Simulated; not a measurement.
# C3H7F2Ga: one molecule under many settings, part 2 of 2

Gaussian basis; the settings change from run to run. Earlier steps stand in the parts before.

**9. B3LYP/def2-SVP**

This run has a point charge of 2.00 e beside it, D4 dispersion.

in.yaml

```yaml
crystal:
  periodic: [false, false, false]
  atoms:
    - {symbol: C, position_ang: [-0.722476, -0.259995, 1.270051]}
    - {symbol: C, position_ang: [0.308873, 0.168062, 0.231931]}
    - {symbol: C, position_ang: [0.986053, -1.016841, -0.447053]}
    - {symbol: Ga, position_ang: [-0.465465, 1.404461, -1.080645]}
    - {symbol: F, position_ang: [0.077803, 1.573795, -2.736834]}
    - {symbol: F, position_ang: [-1.789284, 2.503655, -0.754639]}
    - {symbol: H, position_ang: [-0.245285, -0.872924, 2.042091]}
    - {symbol: H, position_ang: [-1.516324, -0.864760, 0.823566]}
    - {symbol: H, position_ang: [-1.194419, 0.591978, 1.763221]}
    - {symbol: H, position_ang: [1.077307, 0.770820, 0.732000]}
    - {symbol: H, position_ang: [0.262428, -1.651132, -0.965899]}
    - {symbol: H, position_ang: [1.486278, -1.641783, 0.300395]}
    - {symbol: H, position_ang: [1.734512, -0.705356, -1.178174]}
basis:
  gaussian: {orbitals: def2-SVP, point_charges: [{charge: 2.00, position_ang: [6.420, -0.594, -0.083]}]}
hamiltonian: {xc: {name: B3LYP}, dispersion: d4}
output: {forces: true}
```

Started as:

```console
> dft run in.yaml --threads 4 --pin off --events-out ev --progress --plain --max-ram 11315MiB
```

The program printed, shortened:

```text
Functional definition: B3LYP
  name "B3LYP"
  cite "Stephens, Devlin, Chabalowski & Frisch, J. Phys. Chem. 98, 11623 (1994) doi:10.1021/j100096a001"
  cite "Becke, Phys. Rev. A 38, 3098 (1988) doi:10.1103/PhysRevA.38.3098"
  cite "Lee, Yang & Parr, Phys. Rev. B 37, 785 (1988) doi:10.1103/PhysRevB.37.785"
  cite "Vosko, Wilk & Nusair, Can. J. Phys. 58, 1200 (1980) doi:10.1139/p80-159"
[...]
1371 factors; integrals over basis functions are off by at most 1.2e-3 eV
[...]
mean field -61027.46729109 eV, -2242.7180570443 hartree, gradient 9.6e-6 eV, S^2 0.000000; 0 other end points of the search recorded, 0 dependent functions left out
[...]
reference -61027.46755785 eV, -2242.7180668476 hartree; 37, 37 occupied and 100, 100 virtual orbitals, 1371 factors
Total energy: -61027.89666881 eV, -2242.7338363846 hartree
[...]
Atom 3 at    -0.465465     1.404461    -1.080645 Å, force    -0.630965     0.365747    -0.139700 eV/Å
Atom 4 at     0.077803     1.573795    -2.736834 Å, force     0.295450    -0.110703    -0.051685 eV/Å
Atom 5 at    -1.789284     2.503655    -0.754639 Å, force     0.150297    -0.108637     0.089153 eV/Å
Atom 6 at    -0.245285    -0.872924     2.042091 Å, force     0.089961    -0.174272     0.244977 eV/Å
Atom 7 at    -1.516324    -0.864760     0.823566 Å, force    -0.219206    -0.138967    -0.114228 eV/Å
Atom 8 at    -1.194419     0.591978     1.763221 Å, force    -0.126513     0.219960     0.122206 eV/Å
Atom 9 at     1.077307     0.770820     0.732000 Å, force     0.216352     0.235281     0.171773 eV/Å
Atom 10 at     0.262428    -1.651132    -0.965899 Å, force    -0.116554    -0.192005    -0.155112 eV/Å
Atom 11 at     1.486278    -1.641783     0.300395 Å, force     0.121262    -0.328925     0.275339 eV/Å
Atom 12 at     1.734512    -0.705356    -1.178174 Å, force     0.240358     0.127054    -0.381701 eV/Å
Dipole moment:    -0.045819    -0.420692     0.511481 e Å
```

Run time: 2.6 s. Hardware: 4 threads of Arm Neoverse V1, shared host; peak memory 0.38 GiB.

Largest force 0.743 eV/Å, dipole 3.19 D.

**10. PBEsol/def2-mTZVPP**

Options: charge +1, multiplicity 2, a grid of angular degree 11.

Changes to in.yaml since step 9:

```diff
@@ -17,4 +17,6 @@
 basis:
-  gaussian: {orbitals: def2-SVP, point_charges: [{charge: 2.00, position_ang: [6.420, -0.594, -0.083]}]}
-hamiltonian: {xc: {name: B3LYP}, dispersion: d4}
+  gaussian: {orbitals: def2-mTZVPP, final_grid: {core_spheres: 5, valence_spheres: 4, degree: 11}}
+total_charge: 1
+magnetization: {spin_polarized: true, initial_magnetization: 1}
+hamiltonian: {xc: {name: PBEsol}}
 output: {forces: true}
```

Launched as before.

The program printed, shortened:

```text
Functional definition: PBEsol
  name "PBEsol"
  cite "Perdew et al., Phys. Rev. Lett. 100, 136406 (2008) doi:10.1103/PhysRevLett.100.136406"
  cite "Perdew, Burke & Ernzerhof, Phys. Rev. Lett. 77, 3865 (1996) doi:10.1103/PhysRevLett.77.3865"
  parent pbesol
[...]
1637 factors; their error is unknown
[...]
mean field -60945.94520108 eV, -2239.7221754945 hartree, gradient 5.5e-5 eV, S^2 0.751423; 4 other end points of the search recorded, 0 dependent functions left out
[...]
reference -60945.94524243 eV, -2239.7221770139 hartree; 37, 36 occupied and 139, 140 virtual orbitals, 1637 factors
Total energy: -60945.94524243 eV, -2239.7221770139 hartree
Atom 0 at    -0.722476    -0.259995     1.270051 Å, force    -0.373636     1.477369    -1.587470 eV/Å
Atom 1 at     0.308873     0.168062     0.231931 Å, force     0.974890    -3.692736     2.617127 eV/Å
[...]
Atom 3 at    -0.465465     1.404461    -1.080645 Å, force    -0.837343     1.442607    -1.471357 eV/Å
Atom 4 at     0.077803     1.573795    -2.736834 Å, force     0.194603    -0.312862     0.515859 eV/Å
Atom 5 at    -1.789284     2.503655    -0.754639 Å, force     0.339539    -0.412922     0.330779 eV/Å
Atom 6 at    -0.245285    -0.872924     2.042091 Å, force     0.428015    -0.403378     0.398437 eV/Å
Atom 7 at    -1.516324    -0.864760     0.823566 Å, force    -0.300406    -0.525129    -0.036136 eV/Å
Atom 8 at    -1.194419     0.591978     1.763221 Å, force    -0.089607     0.286003     0.311891 eV/Å
Atom 9 at     1.077307     0.770820     0.732000 Å, force     0.184693     1.230655    -0.362716 eV/Å
Atom 10 at     0.262428    -1.651132    -0.965899 Å, force    -0.289113    -0.534960    -0.014451 eV/Å
Atom 11 at     1.486278    -1.641783     0.300395 Å, force     0.260361    -0.334089     0.579263 eV/Å
Atom 12 at     1.734512    -0.705356    -1.178174 Å, force     0.391766     0.075985    -0.151706 eV/Å
Dipole moment:     0.538870    -1.034386     0.990261 e Å
```

Run time: 4.5 s. Hardware: 4 threads of Arm Neoverse V1, shared host; peak memory 0.32 GiB.

Largest force 4.630 eV/Å, ⟨S²⟩ 0.751.

**11. All runs side by side**

| level | charge | multiplicity | geometry | functions | energy (eV) | time |
| --- | --- | --- | --- | --- | --- | --- |
| r2SCANh/6-31G* | 0 | 1 | relaxed | 124 | -61026.535 | 4.2 s |
| PBEsol/STO-3G | 0 | 1 | relaxed | 50 | -60216.341 | 6 s |
| PBE-QIDH/6-31G | -1 | 2 | relaxed | 88 | -60996.474 | 34 s |
| wB97X-V/x2c-TZVPPall | 0 | 1 | relaxed | 301 | -61559.402 | 13 s |
| HF/pcseg-2 | 0 | 1 | relaxed | 291 | -60954.214 | 6 s |
| B2GP-PLYP/def2-TZVPD | 0 | 1 | scaled | 308 | -61019.764 | 28 s |
| CAM-B3LYP/STO-3G | 0 | 1 | scaled | 50 | -60286.850 | 4.5 s |
| B3LYP/def2-SVP | 0 | 1 | relaxed, point charge | 137 | -61027.897 | 2.6 s |
| PBEsol/def2-mTZVPP | 1 | 2 | relaxed | 176 | -60945.945 | 4.5 s |

**12. What came out**

The summary covers parts 1 to 2.

```
                                         quantity                  value
                                             runs                      9
                                         quickest  B3LYP/def2-SVP, 2.6 s
                                          slowest   PBE-QIDH/6-31G, 34 s
spread of total energies, same state and geometry              1343.1 eV
                  dipole, same state and geometry         0.26 to 4.01 D
```

In words: Run time spans a factor of 13, from B3LYP/def2-SVP to PBE-QIDH/6-31G. The jobs differ in tasks and options as well as level. The totals spread over 1343 eV; they can't be compared across methods or bases. Some of these runs are scalar-relativistic and others not, which shifts the totals of all-electron atoms past neon by several eV an atom and more; core potentials, where a basis has them, take the core out of the total altogether. At the PBE0-D4/def2-TZVP geometry and in the same state, the sound runs without point charges leave forces up to 4.00 eV/Å (PBEsol/STO-3G), against 5.7 eV/Å where the atoms were moved.
